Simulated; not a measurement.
Geometry optimisation, DFT PBE-D3(BJ), scalar-relativistic, plane waves, PAW.

Input:

```yaml
crystal:
  lattice:
    - [5.451856, 0.0, 0.0]
    - [2.725928, 4.721445, 0.0]
    - [0.0, 0.0, 16.564277]
  atoms:
    - { symbol: Cd, position: [0.0, 0.0, 0.0603709] }
    - { symbol: Co, position: [0.5, 0.5, 0.0603709], spin: 1.8 }
    - { symbol: Co, position: [0.5, 0.0, 0.0603709], spin: 1.8 }
    - { symbol: Co, position: [0.0, 0.5, 0.0603709], spin: 1.8 }
    - { symbol: "N", position: [0.3333333, 0.3333333, 0.1275549] }
    - { symbol: Cd, position: [0.6666667, 0.6666667, 0.194739] }
    - { symbol: Co, position: [0.1666667, 0.1666667, 0.194739], spin: 1.8 }
    - { symbol: Co, position: [0.1666667, 0.6666667, 0.194739], spin: 1.8 }
    - { symbol: Co, position: [0.6666667, 0.1666667, 0.194739], spin: 1.8 }
    - { symbol: "N", position: [0.0, 0.0, 0.2619231] }
    - { symbol: Cd, position: [0.3333333, 0.3333333, 0.3291071] }
    - { symbol: Co, position: [0.8333333, 0.8333333, 0.3291071], spin: 1.8 }
    - { symbol: Co, position: [0.8333333, 0.3333333, 0.3291071], spin: 1.8 }
    - { symbol: Co, position: [0.3333333, 0.8333333, 0.3291071], spin: 1.8 }
    - { symbol: "N", position: [0.6666667, 0.6666667, 0.3962912] }
    - { symbol: "N", position: [0.5430201, 0.3361899, 0.4427768] }
    - { symbol: H, position: [0.6998691, 0.1515727, 0.4657177] }
    - { symbol: H, position: [0.5702582, 0.4927167, 0.4657177] }
    - { symbol: H, position: [0.358933, 0.3642804, 0.4657177] }
magnetization:
  spin_polarized: true
basis:
  ecutwfc: 420.0
kpoints:
  mp_grid: { grid: [2, 2, 1] }
hamiltonian:
  xc: pbe
  dispersion: d3bj
scf:
  occupations: { method: gaussian, width: 0.02 }
  lower_state_search: "off"
relax:
  f_tol: 0.03
  max_steps: 60
  adjacent_minimum: "off"
  constraints: [{ sites: [0, 1, 2, 3, 4] }]
output:
  write_density: true
  write_potential: true
  elf: true
  volumetric_format: npy
```

Launched with:

```bash
$ dft run input.yaml --threads 4 --pin off --max-ram 10240MiB --backend cpu --events-out ev --progress --plain --runs-dir out
```

Task: Where does it end, and by what steps?

Result: The run converged. No Hubbard correction was used and the magnetic state wasn't searched. Limits of this set-up: coarse k mesh, thin slab, slab without dipole correction. After 12 steps the energy has fallen by 2.097 eV; H17 moved furthest, 1.07 Å.

```
step  energy less start (eV)  largest force component (eV/Å)  accepted
   0                  0.0000                           3.192       yes
   1                 -1.0119                           2.418       yes
   2                 -1.5945                           1.068       yes
   3                 -1.8441                           0.619       yes
   4                 -2.0187                           0.284       yes
   5                 -2.0792                           0.135       yes
   6                 -2.0906                           0.059       yes
   7                 -2.0933                           0.043       yes
   8                 -2.0948                           0.173       yes
   9                 -2.0961                           0.108       yes
  10                 -2.0968                           0.068       yes
  11                 -2.0971                           0.033       yes
  12                 -2.0973                           0.018       yes
```

```xyz
19
Lattice="5.4519 0.0000 0.0000 2.7259 4.7214 0.0000 0.0000 0.0000 16.5643" Properties=species:S:1:pos:R:3
Cd 0.000 0.000 1.000
Co 4.089 2.361 1.000
Co 2.726 0.000 1.000
Co 1.363 2.361 1.000
N 2.726 1.574 2.113
Cd 5.446 3.150 3.063
Co 1.399 0.808 3.269
Co 2.724 3.106 3.270
Co 4.058 0.803 3.264
N -0.006 0.002 4.308
Cd 2.729 1.570 5.609
Co 6.743 3.864 5.250
Co 5.483 1.670 5.249
Co 4.167 3.896 5.272
N 5.453 3.146 6.241
N 3.171 1.445 7.932
H 3.291 0.455 8.151
H 4.070 1.926 8.022
H 2.491 1.858 8.570
```

Time of the run: 89 s on 4 threads of AMD EPYC 9R45 96-Core Processor (Zen 5), with other jobs on the host, peak memory 2.3 GiB.
